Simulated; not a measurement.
# C₇H₁₈AgPS: a spread of methods and bases

How do the results and run time of C₇H₁₈AgPS respond when the settings are drawn wide?

The runs use an electronic-structure code, Gaussian basis; the settings change from run to run.

**1. The molecule**

An earlier PBE0-D4 in a triple-zeta def2 set relaxation fixed the geometry. Ag takes a core potential in def2 sets; no spin-orbit term is included.

SMILES `CC[P+](CC)(CC)[Ag-][S]C`, 28 atoms, charge 0, spin multiplicity 1.

Atoms are counted from 1 here; the program's logs count them from 0.

Bond lengths: C1–C2 1.521 Å, C1–H11 1.093 Å, C1–H12 1.092 Å, C1–H13 1.092 Å, C2–P3 1.830 Å, C2–H14 1.094 Å, C2–H15 1.095 Å, P3–C4 1.832 Å, P3–C6 1.830 Å, P3–Ag8 2.350 Å, C4–C5 1.520 Å, C4–H16 1.094 Å, C4–H17 1.094 Å, C5–H18 1.092 Å, C5–H19 1.092 Å, C5–H20 1.092 Å, C6–C7 1.521 Å, C6–H21 1.094 Å and more. Angles: C2–C1–H11 111.1°, C2–C1–H12 110.7°, C2–C1–H13 111.7°, H11–C1–H12 108.0°, H11–C1–H13 107.7°, H12–C1–H13 107.5°, C1–C2–P3 112.7°, C1–C2–H14 110.1°, C1–C2–H15 111.4°, P3–C2–H14 106.2°, P3–C2–H15 109.3°, H14–C2–H15 106.9°, C2–P3–C4 104.9°, C2–P3–C6 103.7°, C2–P3–Ag8 114.0°, C4–P3–C6 104.4°, C4–P3–Ag8 113.8°, C6–P3–Ag8 114.9° and more.

**2. wB97X/def2-mTZVPP**

Options: charge +1, multiplicity 2, atoms shaken by 0.15 Å, a grid of angular degree 47.

Input file in.yaml:

```yaml
crystal:
  periodic: [false, false, false]
  atoms:
    - {symbol: C, position_ang: [-1.291750, -0.211166, -2.477171]}
    - {symbol: C, position_ang: [-1.002320, 0.695729, -1.250351]}
    - {symbol: P, position_ang: [-0.536425, -0.046074, 0.223686]}
    - {symbol: C, position_ang: [-1.885381, -0.917317, 0.969480]}
    - {symbol: C, position_ang: [-3.179169, -0.068417, 0.734356]}
    - {symbol: C, position_ang: [-0.310218, 1.392608, 1.594109]}
    - {symbol: C, position_ang: [0.883794, 2.123820, 1.214618]}
    - {symbol: Ag, position_ang: [1.409149, -1.625656, 0.081271]}
    - {symbol: S, position_ang: [3.500601, -2.963835, -0.021975]}
    - {symbol: C, position_ang: [4.659899, -1.963411, -0.431002]}
    - {symbol: H, position_ang: [-0.320381, -0.725415, -2.427668]}
    - {symbol: H, position_ang: [-1.367531, 0.533400, -3.149628]}
    - {symbol: H, position_ang: [-1.750115, -0.816800, -2.097867]}
    - {symbol: H, position_ang: [0.267867, 1.456901, -1.684256]}
    - {symbol: H, position_ang: [-1.454713, 1.561353, -1.007090]}
    - {symbol: H, position_ang: [-1.757206, -1.436711, 1.584846]}
    - {symbol: H, position_ang: [-2.119798, -1.595373, -0.187416]}
    - {symbol: H, position_ang: [-3.539569, 0.363270, -0.307195]}
    - {symbol: H, position_ang: [-4.034512, -0.691533, 1.185301]}
    - {symbol: H, position_ang: [-3.075705, 0.501978, 1.443077]}
    - {symbol: H, position_ang: [-1.177393, 1.887962, 1.418131]}
    - {symbol: H, position_ang: [-0.191338, 0.965703, 2.420249]}
    - {symbol: H, position_ang: [1.014926, 2.270189, 0.554625]}
    - {symbol: H, position_ang: [1.239690, 2.866452, 2.226107]}
    - {symbol: H, position_ang: [1.885613, 1.191019, 1.404812]}
    - {symbol: H, position_ang: [5.388019, -2.952631, -0.542847]}
    - {symbol: H, position_ang: [4.777134, -1.267478, 0.033817]}
    - {symbol: H, position_ang: [4.471353, -1.684249, -1.551025]}
basis:
  gaussian: {orbitals: def2-mTZVPP, final_grid: {core_spheres: 20, valence_spheres: 16, degree: 47}}
total_charge: 1
magnetization: {spin_polarized: true, initial_magnetization: 1}
hamiltonian: {xc: {name: wB97X}}
output: {forces: true}
```

Run with:

```sh
dft run in.yaml --threads 11 --pin off --events-out ev --progress --plain --max-ram 166912MiB --backend cuda --devices 0, --max-vram 75GiB
```

Standard output:

```text
Functional definition: wB97X
  name "wB97X"
  cite "Chai & Head-Gordon, J. Chem. Phys. 128, 084106 (2008) doi:10.1063/1.2834918"
  cite "Becke, J. Chem. Phys. 107, 8554 (1997) doi:10.1063/1.475007"
  parameter omega = 0.3/bohr
  parameter cx = 0.157706
  parameter cx1 = 0.726479
  parameter cx2 = 1.04760
  parameter cx3 = -5.70635
  parameter cx4 = 13.2794
  parameter css1 = -4.33879
  parameter css2 = 18.2308
  parameter css3 = -31.7430
  parameter css4 = 17.2901
  parameter cos1 = 2.37031
  parameter cos2 = -11.3995
  parameter cos3 = 6.58405
  parameter cos4 = -3.78132
  # The coefficients of nought are those of the uniform gas.
  exchange = spin_sum(e_x_unif_sr(omega)*poly(b97_u_x, 1 - cx, cx1, cx2, cx3, cx4)) + cx*exact_x_sr(omega)
      + exact_x_lr(omega)
  correlation = spin_sum(e_c_pw_same_spin*poly(b97_u_same, 1, css1, css2, css3, css4))
      + integral(e_c_pw_opposite_spin*poly(b97_u_opposite, 1, cos1, cos2, cos3, cos4))
2961 factors; integrals over basis functions are off by at most 1.2e-3 eV
712 factors; integrals over basis functions are off by at most 1.1e-5 eV
mean field evaluation 1: about -31633.5685 eV, gradient 6.1e1 eV
mean field evaluation 2: about -31638.2352 eV, gradient 5.9e1 eV
mean field evaluation 4: about -31650.2156 eV, gradient 3.0e0 eV
mean field evaluation 8: about -31650.6538 eV, gradient 2.9e-1 eV
mean field evaluation 16: about -31650.6585 eV, gradient 6.4e-2 eV
mean field evaluation 32: about -31650.6607 eV, gradient 1.4e-4 eV
mean field -31650.66074143 eV, -1163.1403286592 hartree, gradient 1.9e-6 eV, S^2 0.754917; 2 other end points of the search recorded, 0 dependent functions left out
the calculation of the forces begins
reference -31650.66068907 eV, -1163.1403267348 hartree; 55, 54 occupied and 255, 256 virtual orbitals, 2961 factors
Total energy: -31650.66068907 eV, -1163.1403267348 hartree
Atom 0 at    -1.291750    -0.211166    -2.477171 Å, force    12.075525    10.557961    -1.038949 eV/Å
Atom 1 at    -1.002320     0.695729    -1.250351 Å, force     5.624236     1.221766    -3.220381 eV/Å
Atom 2 at    -0.536425    -0.046074     0.223686 Å, force     3.443634    -0.672487     4.561039 eV/Å
Atom 3 at    -1.885381    -0.917317     0.969480 Å, force    -5.992886    12.066773   -24.644514 eV/Å
Atom 4 at    -3.179169    -0.068417     0.734356 Å, force    -2.999276    -7.134054    -4.684905 eV/Å
Atom 5 at    -0.310218     1.392608     1.594109 Å, force     0.688862    -0.012133    -9.370656 eV/Å
Atom 6 at     0.883794     2.123820     1.214618 Å, force    -3.190647   -12.499932    53.502709 eV/Å
Atom 7 at     1.409149    -1.625656     0.081271 Å, force    -0.162145     0.446985     0.323949 eV/Å
Atom 8 at     3.500601    -2.963835    -0.021975 Å, force    -7.511198    -3.799248     2.039519 eV/Å
Atom 9 at     4.659899    -1.963411    -0.431002 Å, force     3.132677   -14.371294   -14.005131 eV/Å
Atom 10 at    -0.320381    -0.725415    -2.427668 Å, force     0.117672     0.124755    -1.452440 eV/Å
Atom 11 at    -1.367531     0.533400    -3.149628 Å, force    -1.327742     1.057139    -3.553696 eV/Å
Atom 12 at    -1.750115    -0.816800    -2.097867 Å, force   -11.482482   -12.049374     5.447090 eV/Å
Atom 13 at     0.267867     1.456901    -1.684256 Å, force    -3.402327    -2.336295     1.575466 eV/Å
Atom 14 at    -1.454713     1.561353    -1.007090 Å, force    -2.836455     2.843106     0.077373 eV/Å
Atom 15 at    -1.757206    -1.436711     1.584846 Å, force     3.070211   -13.841379    16.987778 eV/Å
Atom 16 at    -2.119798    -1.595373    -0.187416 Å, force     1.099224     0.642481     3.760181 eV/Å
Atom 17 at    -3.539569     0.363270    -0.307195 Å, force     1.420797    -1.040440     2.289934 eV/Å
Atom 18 at    -4.034512    -0.691533     1.185301 Å, force     0.867119     0.609602    -1.299072 eV/Å
Atom 19 at    -3.075705     0.501978     1.443077 Å, force     0.347324     7.917594     6.858475 eV/Å
Atom 20 at    -1.177393     1.887962     1.418131 Å, force    -2.826615     1.897958     0.234557 eV/Å
Atom 21 at    -0.191338     0.965703     2.420249 Å, force     0.350174    -3.661531     7.227476 eV/Å
Atom 22 at     1.014926     2.270189     0.554625 Å, force     9.193252    12.603733   -48.859032 eV/Å
Atom 23 at     1.239690     2.866452     2.226107 Å, force    -1.124552    -1.574420    -3.902387 eV/Å
Atom 24 at     1.885613     1.191019     1.404812 Å, force    -2.767362     2.733438    -0.566503 eV/Å
Atom 25 at     5.388019    -2.952631    -0.542847 Å, force     0.417409     4.049568     0.276818 eV/Å
Atom 26 at     4.777134    -1.267478     0.033817 Å, force     3.263809    14.500102     9.811232 eV/Å
Atom 27 at     4.471353    -1.684249    -1.551025 Å, force     0.511762    -0.280377     1.624065 eV/Å
Dipole moment:     0.306277     0.099923    -0.175580 e Å
```

Run time: 7 s. Hardware: 1 × H100 with 11 threads of AMD EPYC 7R13, shared host; peak host memory 1.3 GiB.

Largest force 55.036 eV/Å, ⟨S²⟩ 0.755.

**3. revPBE0/def2-mTZVP**

Set apart from the defaults: finite nuclei.

Input file in.yaml:

```yaml
crystal:
  periodic: [false, false, false]
  atoms:
    - {symbol: C, position_ang: [-1.151053, -0.108282, -2.400649]}
    - {symbol: C, position_ang: [-0.827996, 0.830996, -1.249145]}
    - {symbol: P, position_ang: [-0.427210, -0.061381, 0.297423]}
    - {symbol: C, position_ang: [-1.983097, -0.904407, 0.772962]}
    - {symbol: C, position_ang: [-3.237859, -0.049029, 0.834149]}
    - {symbol: C, position_ang: [-0.238047, 1.275329, 1.532804]}
    - {symbol: C, position_ang: [1.062038, 2.047757, 1.365610]}
    - {symbol: Ag, position_ang: [1.416447, -1.506844, 0.115441]}
    - {symbol: S, position_ang: [3.193272, -2.991481, -0.049430]}
    - {symbol: C, position_ang: [4.587417, -1.976773, -0.633573]}
    - {symbol: H, position_ang: [-0.336373, -0.816450, -2.570020]}
    - {symbol: H, position_ang: [-1.308009, 0.452827, -3.323878]}
    - {symbol: H, position_ang: [-2.058353, -0.685425, -2.208357]}
    - {symbol: H, position_ang: [0.051881, 1.433808, -1.490657]}
    - {symbol: H, position_ang: [-1.650171, 1.528790, -1.061349]}
    - {symbol: H, position_ang: [-1.778505, -1.371668, 1.741282]}
    - {symbol: H, position_ang: [-2.108377, -1.732570, 0.069648]}
    - {symbol: H, position_ang: [-3.476591, 0.390577, -0.136456]}
    - {symbol: H, position_ang: [-4.095073, -0.654625, 1.136472]}
    - {symbol: H, position_ang: [-3.141917, 0.763989, 1.556290]}
    - {symbol: H, position_ang: [-1.100599, 1.946402, 1.477612]}
    - {symbol: H, position_ang: [-0.266332, 0.791512, 2.514124]}
    - {symbol: H, position_ang: [1.104235, 2.565447, 0.404915]}
    - {symbol: H, position_ang: [1.165072, 2.801533, 2.148697]}
    - {symbol: H, position_ang: [1.924455, 1.379692, 1.423049]}
    - {symbol: H, position_ang: [5.455906, -2.631710, -0.726146]}
    - {symbol: H, position_ang: [4.835936, -1.181762, 0.070546]}
    - {symbol: H, position_ang: [4.388891, -1.536291, -1.611354]}
basis:
  gaussian: {orbitals: def2-mTZVP, nuclear_model: gaussian}
hamiltonian: {xc: {name: revPBE0}}
```

Run with:

```sh
dft run in.yaml --threads 11 --pin off --events-out ev --progress --plain --max-ram 166912MiB --backend cpu
```

Standard output:

```text
Functional definition: revPBE0
  name "revPBE0"
  cite "Zhang & Yang, Phys. Rev. Lett. 80, 890 (1998) doi:10.1103/PhysRevLett.80.890"
  cite "Adamo & Barone, J. Chem. Phys. 110, 6158 (1999) doi:10.1063/1.478522"
  cite "Perdew, Burke & Ernzerhof, Phys. Rev. Lett. 77, 3865 (1996) doi:10.1103/PhysRevLett.77.3865"
  parameter a = 0.25
  parameter kappa = 1.245
  parameter beta = 0.06672455060314922
  exchange = (1 - a)*pbe_x(kappa = kappa, mu = beta*pi^2/3) + a*exact_x
  correlation = pbe_c(beta = beta)
2939 factors; their error is unknown
mean field evaluation 1: about -31655.3260 eV, gradient 9.5e1 eV
mean field evaluation 2: about -31647.9464 eV, gradient 1.1e2 eV
mean field evaluation 4: about -31675.4176 eV, gradient 5.4e0 eV
mean field evaluation 8: about -31675.4589 eV, gradient 4.3e-1 eV
mean field evaluation 16: about -31675.4721 eV, gradient 1.2e-3 eV
mean field -31675.47213741 eV, -1164.0521306438 hartree, gradient 6.1e-5 eV, S^2 0.000000; 0 other end points of the search recorded, 0 dependent functions left out
reference -31675.47220819 eV, -1164.0521332449 hartree; 55, 55 occupied and 209, 209 virtual orbitals, 2939 factors
Total energy: -31675.47220819 eV, -1164.0521332449 hartree
```

Run time: 3.7 s. Hardware: 11 threads of AMD EPYC 7R13, shared host; peak memory 1.3 GiB.

**4. r2SCANh/ANO-RCC-VTZP**

Set apart from the defaults: multiplicity 3, coordinates scaled by 0.92, D4 dispersion.

Input file in.yaml:

```yaml
crystal:
  periodic: [false, false, false]
  atoms:
    - {symbol: C, position_ang: [-1.058969, -0.099619, -2.208597]}
    - {symbol: C, position_ang: [-0.761757, 0.764516, -1.149214]}
    - {symbol: P, position_ang: [-0.393033, -0.056470, 0.273629]}
    - {symbol: C, position_ang: [-1.824449, -0.832054, 0.711125]}
    - {symbol: C, position_ang: [-2.978830, -0.045107, 0.767417]}
    - {symbol: C, position_ang: [-0.219004, 1.173303, 1.410179]}
    - {symbol: C, position_ang: [0.977075, 1.883936, 1.256361]}
    - {symbol: Ag, position_ang: [1.303131, -1.386297, 0.106206]}
    - {symbol: S, position_ang: [2.937811, -2.752163, -0.045475]}
    - {symbol: C, position_ang: [4.220424, -1.818631, -0.582887]}
    - {symbol: H, position_ang: [-0.309463, -0.751134, -2.364418]}
    - {symbol: H, position_ang: [-1.203368, 0.416601, -3.057968]}
    - {symbol: H, position_ang: [-1.893685, -0.630591, -2.031688]}
    - {symbol: H, position_ang: [0.047730, 1.319104, -1.371404]}
    - {symbol: H, position_ang: [-1.518157, 1.406487, -0.976441]}
    - {symbol: H, position_ang: [-1.636225, -1.261935, 1.601979]}
    - {symbol: H, position_ang: [-1.939707, -1.593964, 0.064076]}
    - {symbol: H, position_ang: [-3.198463, 0.359331, -0.125540]}
    - {symbol: H, position_ang: [-3.767467, -0.602255, 1.045554]}
    - {symbol: H, position_ang: [-2.890563, 0.702870, 1.431787]}
    - {symbol: H, position_ang: [-1.012551, 1.790690, 1.359403]}
    - {symbol: H, position_ang: [-0.245026, 0.728191, 2.312994]}
    - {symbol: H, position_ang: [1.015896, 2.360211, 0.372521]}
    - {symbol: H, position_ang: [1.071866, 2.577410, 1.976801]}
    - {symbol: H, position_ang: [1.770498, 1.269317, 1.309205]}
    - {symbol: H, position_ang: [5.019434, -2.421173, -0.668054]}
    - {symbol: H, position_ang: [4.449061, -1.087221, 0.064902]}
    - {symbol: H, position_ang: [4.037780, -1.413388, -1.482445]}
basis:
  gaussian: {orbitals: ANO-RCC-VTZP}
magnetization: {spin_polarized: true, initial_magnetization: 2}
hamiltonian: {xc: {name: r2SCANh}, dispersion: d4}
output: {forces: true}
```

Run with:

```sh
dft run in.yaml --threads 11 --pin off --events-out ev --progress --plain --max-ram 166912MiB --backend cuda --devices 0, --max-vram 75GiB
```

Standard output:

```text
Functional definition: r2SCANh
  name "r2SCANh"
  cite "Bursch, Neugebauer, Ehlert & Grimme, J. Chem. Phys. 156, 134105 (2022) doi:10.1063/5.0086040"
  cite "Furness, Kaplan, Ning, Perdew & Sun, J. Phys. Chem. Lett. 11, 8208 (2020) doi:10.1021/acs.jpclett.0c02405"
  cite "Furness, Kaplan, Ning, Perdew & Sun, J. Phys. Chem. Lett. 11, 9248 (2020) doi:10.1021/acs.jpclett.0c03077"
  parent r2scan
  parameter a = 0.1
  parameter k0 = 0.174
  parameter k1 = 0.065
  parameter a1 = 4.9479
  exchange = (1 - a)*r2scan_x(k0 = k0, k1 = k1, a1 = a1) + a*exact_x
  correlation = r2scan_c
3886 factors; their error is unknown
mean field evaluation 1: about -172325.1608 eV, gradient 9.0e1 eV
mean field evaluation 2: about -172260.3693 eV, gradient 1.4e2 eV
mean field evaluation 4: about -172360.7586 eV, gradient 1.2e1 eV
mean field evaluation 8: about -172361.3802 eV, gradient 3.8e-1 eV
mean field evaluation 16: about -172361.4363 eV, gradient 4.8e-2 eV
mean field evaluation 32: about -172361.4365 eV, gradient 9.1e-5 eV
mean field evaluation 64: about -172360.6787 eV, gradient 4.0e0 eV
mean field -172361.43645684 eV, -6334.1659590111 hartree, gradient 6.2e-6 eV, S^2 2.010710; 10 other end points of the search recorded, 0 dependent functions left out
the calculation of the forces begins
reference -172361.43651878 eV, -6334.1659612874 hartree; 70, 68 occupied and 528, 530 virtual orbitals, 3886 factors
Total energy: -172361.71801244 eV, -6334.1763059886 hartree
Relativity: scalar
Atom 0 at    -1.058969    -0.099619    -2.208597 Å, force    -0.345372    -0.317439    -0.778397 eV/Å
Atom 1 at    -0.761757     0.764516    -1.149214 Å, force     0.067505     0.524809     0.250541 eV/Å
Atom 2 at    -0.393033    -0.056470     0.273629 Å, force     1.898057    -1.656779     0.066281 eV/Å
Atom 3 at    -1.824449    -0.832054     0.711125 Å, force     0.075997    -0.226966    -0.056729 eV/Å
Atom 4 at    -2.978830    -0.045107     0.767417 Å, force    -0.851073     0.423138     0.053795 eV/Å
Atom 5 at    -0.219004     1.173303     1.410179 Å, force    -0.373393    -0.290012     0.278826 eV/Å
Atom 6 at     0.977075     1.883936     1.256361 Å, force     0.700252     0.701428     0.179511 eV/Å
Atom 7 at     1.303131    -1.386297     0.106206 Å, force    -0.136443     0.089615    -0.020948 eV/Å
Atom 8 at     2.937811    -2.752163    -0.045475 Å, force    -0.796585    -3.245207     0.949320 eV/Å
Atom 9 at     4.220424    -1.818631    -0.582887 Å, force     0.554469    -1.042497     0.142530 eV/Å
Atom 10 at    -0.309463    -0.751134    -2.364418 Å, force     2.755514    -2.427385    -0.706785 eV/Å
Atom 11 at    -1.203368     0.416601    -3.057968 Å, force    -0.548394     1.704245    -3.209316 eV/Å
Atom 12 at    -1.893685    -0.630591    -2.031688 Å, force    -3.057154    -2.013041     0.503377 eV/Å
Atom 13 at     0.047730     1.319104    -1.371404 Å, force     2.860805     2.044428    -0.778013 eV/Å
Atom 14 at    -1.518157     1.406487    -0.976441 Å, force    -2.747954     2.416856     0.627745 eV/Å
Atom 15 at    -1.636225    -1.261935     1.601979 Å, force     0.728383    -1.691134     3.097857 eV/Å
Atom 16 at    -1.939707    -1.593964     0.064076 Å, force    -0.394806    -2.892320    -2.195660 eV/Å
Atom 17 at    -3.198463     0.359331    -0.125540 Å, force    -0.956834     1.545211    -3.201366 eV/Å
Atom 18 at    -3.767467    -0.602255     1.045554 Å, force    -3.000649    -1.881652     1.009135 eV/Å
Atom 19 at    -2.890563     0.702870     1.431787 Å, force     0.157178     2.777291     2.397998 eV/Å
Atom 20 at    -1.012551     1.790690     1.359403 Å, force    -2.923033     2.168567    -0.134541 eV/Å
Atom 21 at    -0.245026     0.728191     2.312994 Å, force    -0.208403    -1.535464     3.343034 eV/Å
Atom 22 at     1.015896     2.360211     0.372521 Å, force     0.334203     1.739234    -3.181122 eV/Å
Atom 23 at     1.071866     2.577410     1.976801 Å, force     0.478312     2.647892     2.605043 eV/Å
Atom 24 at     1.770498     1.269317     1.309205 Å, force     2.957032    -2.054034     0.123258 eV/Å
Atom 25 at     5.019434    -2.421173    -0.668054 Å, force     3.227748    -2.112296    -0.414675 eV/Å
Atom 26 at     4.449061    -1.087221     0.064902 Å, force     0.544825     2.872391     2.309073 eV/Å
Atom 27 at     4.037780    -1.413388    -1.482445 Å, force    -1.000186     1.731122    -3.259774 eV/Å
Dipole moment:    -0.469231     0.400575     0.168249 e Å
```

It took 28 s on 1 × H100 with 11 threads of AMD EPYC 7R13, shared host; peak host memory 2.7 GiB.

Largest force 3.880 eV/Å, dipole 3.07 D, ⟨S²⟩ 2.011.

**5. rPW86-PBE/ANO-RCC-VTZP**

This run has charge -1, multiplicity 2, restricted open-shell orbitals, atoms shaken by 0.15 Å.

Input file in.yaml:

```yaml
crystal:
  periodic: [false, false, false]
  atoms:
    - {symbol: C, position_ang: [-1.146484, -0.265505, -2.249186]}
    - {symbol: C, position_ang: [-0.927723, 1.137665, -1.107845]}
    - {symbol: P, position_ang: [-0.314626, -0.056346, 0.447862]}
    - {symbol: C, position_ang: [-2.018480, -0.951732, 0.755734]}
    - {symbol: C, position_ang: [-3.211573, -0.222503, 0.616820]}
    - {symbol: C, position_ang: [-0.156032, 1.450615, 1.653771]}
    - {symbol: C, position_ang: [1.237382, 1.881265, 1.474764]}
    - {symbol: Ag, position_ang: [1.460766, -1.532631, 0.134447]}
    - {symbol: S, position_ang: [3.208846, -2.892350, 0.173043]}
    - {symbol: C, position_ang: [4.699533, -2.018425, -0.700997]}
    - {symbol: H, position_ang: [-0.254013, -0.783429, -2.246878]}
    - {symbol: H, position_ang: [-1.465584, 0.443016, -3.476583]}
    - {symbol: H, position_ang: [-1.725061, -0.496606, -2.025593]}
    - {symbol: H, position_ang: [-0.043992, 1.299172, -1.563782]}
    - {symbol: H, position_ang: [-1.607722, 1.471434, -1.186619]}
    - {symbol: H, position_ang: [-1.656267, -1.326893, 1.620580]}
    - {symbol: H, position_ang: [-1.950968, -1.930265, 0.027387]}
    - {symbol: H, position_ang: [-3.384844, 0.615845, -0.215717]}
    - {symbol: H, position_ang: [-4.018498, -0.556428, 1.236791]}
    - {symbol: H, position_ang: [-3.084893, 0.810251, 1.488874]}
    - {symbol: H, position_ang: [-1.199330, 1.721589, 1.506707]}
    - {symbol: H, position_ang: [0.048475, 0.751725, 2.613968]}
    - {symbol: H, position_ang: [1.295228, 2.501553, -0.011565]}
    - {symbol: H, position_ang: [1.249848, 2.964374, 2.224047]}
    - {symbol: H, position_ang: [2.033314, 1.412328, 1.804249]}
    - {symbol: H, position_ang: [5.359751, -2.878714, -0.823459]}
    - {symbol: H, position_ang: [4.464296, -1.216173, 0.279012]}
    - {symbol: H, position_ang: [4.668725, -1.623952, -1.512198]}
basis:
  gaussian: {orbitals: ANO-RCC-VTZP}
total_charge: -1
magnetization: {spin_polarized: false, initial_magnetization: 1}
hamiltonian: {xc: {name: rPW86-PBE}}
```

Launched as before.

Standard output:

```text
Functional definition: rPW86-PBE
  name "rPW86-PBE"
  cite "Murray, Lee & Langreth, J. Chem. Theory Comput. 5, 2754 (2009) doi:10.1021/ct900365q"
  cite "Perdew, Burke & Ernzerhof, Phys. Rev. Lett. 77, 3865 (1996) doi:10.1103/PhysRevLett.77.3865"
  parent pbe
  exchange = rpw86_x
  correlation = pbe_c
3818 factors; their error is unknown
mean field evaluation 1: about -172369.6610 eV, gradient 1.5e2 eV
mean field evaluation 2: about -171956.9913 eV, gradient 3.2e2 eV
mean field evaluation 4: about -172374.2870 eV, gradient 1.0e2 eV
mean field evaluation 8: about -172429.4016 eV, gradient 7.3e0 eV
mean field evaluation 16: about -172429.6077 eV, gradient 4.6e-1 eV
mean field evaluation 32: about -172429.4824 eV, gradient 6.5e-4 eV
mean field evaluation 64: about -172429.4494 eV, gradient 2.6e0 eV
mean field evaluation 96: about -172429.4473 eV, gradient 1.3e0 eV
mean field evaluation 128: about -172369.3272 eV, gradient 1.5e2 eV
mean field evaluation 160: about -172424.4522 eV, gradient 7.3e0 eV
mean field -172429.48241584 eV, -6336.6666018812 hartree, gradient 7.6e-6 eV, S^2 0.750000; 11 other end points of the search recorded, 0 dependent functions left out
reference -172429.48264505 eV, -6336.6666103044 hartree; 70, 69 occupied and 528, 529 virtual orbitals, 3818 factors
Total energy: -172429.48264505 eV, -6336.6666103044 hartree
Relativity: scalar
```

It took 28 s on 1 × H100 with 11 threads of AMD EPYC 7R13, shared host; peak host memory 2.2 GiB.

(Part 1 of 2 ends here.)
